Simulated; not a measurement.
# C₂H₄ClIO: one molecule under many settings

How do the results and run time of C₂H₄ClIO respond when the settings are drawn wide?

The runs use an electronic-structure code, Gaussian basis; the settings change from run to run.

## (1) The molecule

The structure was relaxed beforehand with PBE0-D4 in a triple-zeta def2 set. I takes a core potential in def2 sets; no spin-orbit term is included.

SMILES `CC(O)(Cl)I`, 9 atoms, charge 0, spin multiplicity 1.

Atoms are counted from 1 here; the program's logs count them from 0.

Bond lengths: C1–C2 1.502 Å, C1–H6 1.090 Å, C1–H7 1.093 Å, C1–H8 1.087 Å, C2–O3 1.355 Å, C2–Cl4 1.799 Å, C2–I5 2.211 Å, O3–H9 0.964 Å. Angles: C2–C1–H6 109.2°, C2–C1–H7 108.3°, C2–C1–H8 110.8°, H6–C1–H7 109.3°, H6–C1–H8 109.6°, H7–C1–H8 109.6°, C1–C2–O3 109.6°, C1–C2–Cl4 110.2°, C1–C2–I5 109.0°, O3–C2–Cl4 110.9°, O3–C2–I5 110.3°, Cl4–C2–I5 106.8°, C2–O3–H9 109.9°.

## (2) wB97/STO-3G

Set apart from the defaults: a grid of angular degree 47, a point charge of 1.00 e beside it, high accuracy.

File in.yaml:

```yaml
crystal:
  periodic: [false, false, false]
  atoms:
    - {symbol: C, position_ang: [-0.034075, 0.473025, 0.958534]}
    - {symbol: C, position_ang: [0.134346, -0.177742, -0.384775]}
    - {symbol: O, position_ang: [-0.836666, -1.104864, -0.565650]}
    - {symbol: Cl, position_ang: [1.765888, -0.924832, -0.513565]}
    - {symbol: I, position_ang: [0.015460, 1.372617, -1.957219]}
    - {symbol: H, position_ang: [-1.018204, 0.939368, 1.009933]}
    - {symbol: H, position_ang: [0.040392, -0.300156, 1.726906]}
    - {symbol: H, position_ang: [0.735025, 1.223863, 1.122111]}
    - {symbol: H, position_ang: [-0.713665, -1.547678, -1.413177]}
basis:
  gaussian: {orbitals: STO-3G, final_grid: {core_spheres: 20, valence_spheres: 16, degree: 47}, point_charges: [{charge: 1.00, position_ang: [6.336, -0.505, -0.757]}]}
hamiltonian: {xc: {name: wB97}}
accuracy: high
output: {forces: true}
```

Started as:

```bash
$ dft run in.yaml --threads 4 --pin off --events-out ev --progress --plain --max-ram 10444MiB
```

The log of the run:

```text
Functional definition: wB97
  name "wB97"
  cite "Chai & Head-Gordon, J. Chem. Phys. 128, 084106 (2008) doi:10.1063/1.2834918"
  cite "Becke, J. Chem. Phys. 107, 8554 (1997) doi:10.1063/1.475007"
  parameter omega = 0.4/bohr
  parameter cx1 = 1.13116
  parameter cx2 = -2.74915
  parameter cx3 = 12.0900
  parameter cx4 = -5.71642
  parameter css1 = -2.55352
  parameter css2 = 11.8926
  parameter css3 = -26.9452
  parameter css4 = 17.0927
  parameter cos1 = 3.99051
  parameter cos2 = -17.0066
  parameter cos3 = 1.07292
  parameter cos4 = 8.88211
  # The coefficients of nought are those of the uniform gas.
  exchange = spin_sum(e_x_unif_sr(omega)*poly(b97_u_x, 1, cx1, cx2, cx3, cx4)) + exact_x_lr(omega)
  correlation = spin_sum(e_c_pw_same_spin*poly(b97_u_same, 1, css1, css2, css3, css4))
      + integral(e_c_pw_opposite_spin*poly(b97_u_opposite, 1, cos1, cos2, cos3, cos4))
973 factors; integrals over basis functions are off by at most 5.1e-9 eV
337 factors; integrals over basis functions are off by at most 1.1e-9 eV
mean field evaluation 1: about -203000.7134 eV, gradient 3.6e1 eV
mean field evaluation 2: about -203003.3093 eV, gradient 2.9e1 eV
mean field evaluation 4: about -203005.6512 eV, gradient 5.1e-1 eV
mean field evaluation 8: about -203005.5757 eV, gradient 9.5e-3 eV
mean field evaluation 16: about -203005.5757 eV, gradient 7.8e-7 eV
mean field -203005.57569958 eV, -7460.3173048384 hartree, gradient 4.2e-8 eV, S^2 0.000000; 0 other end points of the search recorded, 0 dependent functions left out
the calculation of the forces begins
reference -203005.57569898 eV, -7460.3173048160 hartree; 47, 47 occupied and 8, 8 virtual orbitals, 973 factors
Total energy: -203005.57569898 eV, -7460.3173048160 hartree
Atom 0 at    -0.034075     0.473025     0.958534 Å, force    -0.150005     0.217408     1.443149 eV/Å
Atom 1 at     0.134346    -0.177742    -0.384775 Å, force    -0.243137     1.929866    -2.357527 eV/Å
Atom 2 at    -0.836666    -1.104864    -0.565650 Å, force    -2.599570    -0.628381     3.181668 eV/Å
Atom 3 at     1.765888    -0.924832    -0.513565 Å, force     2.330310    -0.977735     0.061722 eV/Å
Atom 4 at     0.015460     1.372617    -1.957219 Å, force     0.119933     0.217878    -0.050385 eV/Å
Atom 5 at    -1.018204     0.939368     1.009933 Å, force    -0.295412     0.163368     0.071111 eV/Å
Atom 6 at     0.040392    -0.300156     1.726906 Å, force    -0.022851    -0.094663     0.330573 eV/Å
Atom 7 at     0.735025     1.223863     1.122111 Å, force     0.252655     0.291643     0.084401 eV/Å
Atom 8 at    -0.713665    -1.547678    -1.413177 Å, force     0.688208    -1.115180    -2.759907 eV/Å
Dipole moment:    -0.406556    -0.100074     0.149260 e Å
```

Run time: 1.6 s. Hardware: 4 threads of INTEL XEON PLATINUM 8581C at 2.30GHz, shared host.

Largest force 4.156 eV/Å, dipole 2.14 D.

## (3) wB97M-V/def2-TZVP

in.yaml: that of step 2 with these lines changed.

```diff
@@ -13,5 +13,4 @@
 basis:
-  gaussian: {orbitals: STO-3G, final_grid: {core_spheres: 20, valence_spheres: 16, degree: 47}, point_charges: [{charge: 1.00, position_ang: [6.336, -0.505, -0.757]}]}
-hamiltonian: {xc: {name: wB97}}
-accuracy: high
+  gaussian: {orbitals: def2-TZVP}
+hamiltonian: {xc: {name: wB97M-V}}
 output: {forces: true}
```

Same command.

The log of the run:

```text
Functional definition: wB97M-V
  name "wB97M-V"
  cite "Mardirossian & Head-Gordon, J. Chem. Phys. 144, 214110 (2016) doi:10.1063/1.4952647"
  cite "Becke, J. Chem. Phys. 107, 8554 (1997) doi:10.1063/1.475007"
  cite "Vydrov & Van Voorhis, J. Chem. Phys. 133, 244103 (2010) doi:10.1063/1.3521275"
  # Of w^i u^j: cxij and so on, Table III.
  parameter omega = 0.3/bohr
  parameter cx = 0.15
  parameter cx01 = 1.007
  parameter cx10 = 0.259
  parameter css00 = 0.443
  parameter css04 = -1.437
  parameter css10 = -4.535
  parameter css20 = -3.390
  parameter css43 = 4.278
  parameter cos00 = 1.000
  parameter cos10 = 1.358
  parameter cos20 = 2.924
  parameter cos21 = -8.812
  parameter cos60 = -1.390
  parameter cos61 = 9.142
  parameter b = 6.0
  parameter c = 0.01
  gx(w, u) = 1 - cx + cx01*u + cx10*w
  gss(w, u) = css00 + css04*u^4 + css10*w + css20*w^2 + css43*w^4*u^3
  gos(w, u) = cos00 + cos10*w + (cos20 + cos21*u)*w^2 + (cos60 + cos61*u)*w^6
  exchange = spin_sum(e_x_unif_sr(omega)*gx(b97_w, b97_u_x)) + cx*exact_x_sr(omega) + exact_x_lr(omega)
  correlation = spin_sum(e_c_pw_mod_same_spin*gss(b97_w, b97_u_same))
      + integral(e_c_pw_mod_opposite_spin*gos(b97_w_opposite, b97_u_opposite)) + vv10(b, c)
1339 factors; their error is unknown
299 factors; integrals over basis functions are off by at most 3.9e-5 eV
mean field evaluation 1: about -24804.8992 eV, gradient 4.8e1 eV
mean field evaluation 2: about -24805.4686 eV, gradient 4.8e1 eV
mean field evaluation 4: about -24809.1902 eV, gradient 1.8e0 eV
mean field evaluation 8: about -24809.2041 eV, gradient 6.5e-2 eV
mean field evaluation 16: about -24809.3737 eV, gradient 4.1e-4 eV
mean field -24809.37367965 eV, -911.7276663296 hartree, gradient 5.8e-5 eV, S^2 0.000000; 0 other end points of the search recorded, 0 dependent functions left out
the calculation of the forces begins
reference -24809.37372266 eV, -911.7276679102 hartree; 33, 33 occupied and 171, 171 virtual orbitals, 1339 factors
Total energy: -24809.37372266 eV, -911.7276679102 hartree
Atom 0 at    -0.034075     0.473025     0.958534 Å, force    -0.040056     0.051248     0.187328 eV/Å
Atom 1 at     0.134346    -0.177742    -0.384775 Å, force     0.182666     0.346462    -0.197802 eV/Å
Atom 2 at    -0.836666    -1.104864    -0.565650 Å, force    -0.225522    -0.185210     0.018763 eV/Å
Atom 3 at     1.765888    -0.924832    -0.513565 Å, force     0.053873    -0.033924    -0.000801 eV/Å
Atom 4 at     0.015460     1.372617    -1.957219 Å, force     0.006618    -0.127870     0.116682 eV/Å
Atom 5 at    -1.018204     0.939368     1.009933 Å, force     0.047168    -0.025763    -0.009654 eV/Å
Atom 6 at     0.040392    -0.300156     1.726906 Å, force    -0.002421     0.036719    -0.045199 eV/Å
Atom 7 at     0.735025     1.223863     1.122111 Å, force    -0.026427    -0.031921    -0.015822 eV/Å
Atom 8 at    -0.713665    -1.547678    -1.413177 Å, force     0.004101    -0.029742    -0.053495 eV/Å
Dipole moment:    -0.119481    -0.091865     0.115907 e Å
```

Wall time 6 s (4 threads of INTEL XEON PLATINUM 8581C at 2.30GHz, shared host); peak memory 0.77 GiB.

Largest force 0.439 eV/Å, dipole 0.91 D.

## (4) PBE0-DH/def2-SVP

in.yaml: that of step 3 with these lines changed.

```diff
@@ -13,4 +13,4 @@
 basis:
-  gaussian: {orbitals: def2-TZVP}
-hamiltonian: {xc: {name: wB97M-V}}
+  gaussian: {orbitals: def2-SVP}
+hamiltonian: {xc: {name: PBE0-DH}}
 output: {forces: true}
```

The command is unchanged.

The log of the run:

```text
Functional definition: PBE0-DH
  name "PBE0-DH"
  cite "Brémond & Adamo, J. Chem. Phys. 135, 024106 (2011) doi:10.1063/1.3604569"
  cite "Perdew, Burke & Ernzerhof, Phys. Rev. Lett. 77, 3865 (1996) doi:10.1103/PhysRevLett.77.3865"
  parameter a = 1/2
  parameter c = 1/8
  exchange = (1 - a)*pbe_x + a*exact_x
  correlation = (1 - c)*pbe_c + c*(mp2_os + mp2_ss)
1125 factors; integrals over basis functions are off by at most 1.4e-3 eV
mean field evaluation 1: about -24783.7809 eV, gradient 4.0e1 eV
mean field evaluation 2: about -24784.2172 eV, gradient 4.0e1 eV
mean field evaluation 4: about -24787.4218 eV, gradient 4.6e0 eV
mean field evaluation 8: about -24787.4740 eV, gradient 3.1e-1 eV
mean field evaluation 16: about -24787.4743 eV, gradient 7.3e-5 eV
mean field -24787.47429587 eV, -910.9228788196 hartree, gradient 6.3e-6 eV, S^2 0.000000; 0 other end points of the search recorded, 0 dependent functions left out
12 core orbitals not correlated: weight in the atoms' cores, before any rotation towards them, 1.000 or more for the frozen orbitals, at most 0.000 for the correlated occupied ones
reference -24787.47431129 eV, -910.9228793863 hartree; 21, 21 occupied and 73, 73 virtual orbitals, 1125 factors
second order -24.55544366 eV of doubles, -0.00000000 eV of singles
the calculation of the forces begins
Total energy: -24790.54374175 eV, -911.0356788751 hartree
Atom 0 at    -0.034075     0.473025     0.958534 Å, force     0.029499    -0.061555    -0.158582 eV/Å
Atom 1 at     0.134346    -0.177742    -0.384775 Å, force    -0.171852    -0.330215     0.009934 eV/Å
Atom 2 at    -0.836666    -1.104864    -0.565650 Å, force     0.230786     0.191120    -0.028824 eV/Å
Atom 3 at     1.765888    -0.924832    -0.513565 Å, force    -0.083724     0.034269     0.024148 eV/Å
Atom 4 at     0.015460     1.372617    -1.957219 Å, force    -0.015664     0.040116    -0.063572 eV/Å
Atom 5 at    -1.018204     0.939368     1.009933 Å, force    -0.145655     0.050438     0.010209 eV/Å
Atom 6 at     0.040392    -0.300156     1.726906 Å, force     0.008451    -0.121646     0.073489 eV/Å
Atom 7 at     0.735025     1.223863     1.122111 Å, force     0.129061     0.119219     0.036453 eV/Å
Atom 8 at    -0.713665    -1.547678    -1.413177 Å, force     0.019097     0.078254     0.096744 eV/Å
Dipole moment:    -0.116151    -0.107933     0.114187 e Å
```

Wall time 2.6 s (4 threads of INTEL XEON PLATINUM 8581C at 2.30GHz, shared host); peak memory 0.3 GiB.

Largest force 0.372 eV/Å, dipole 0.94 D.

(Part 1 of 2 ends here.)

Hardware used for the timed runs behind this: 4 threads of Intel Xeon Platinum 8581C. The machines were shared with other jobs. The program was a development build.
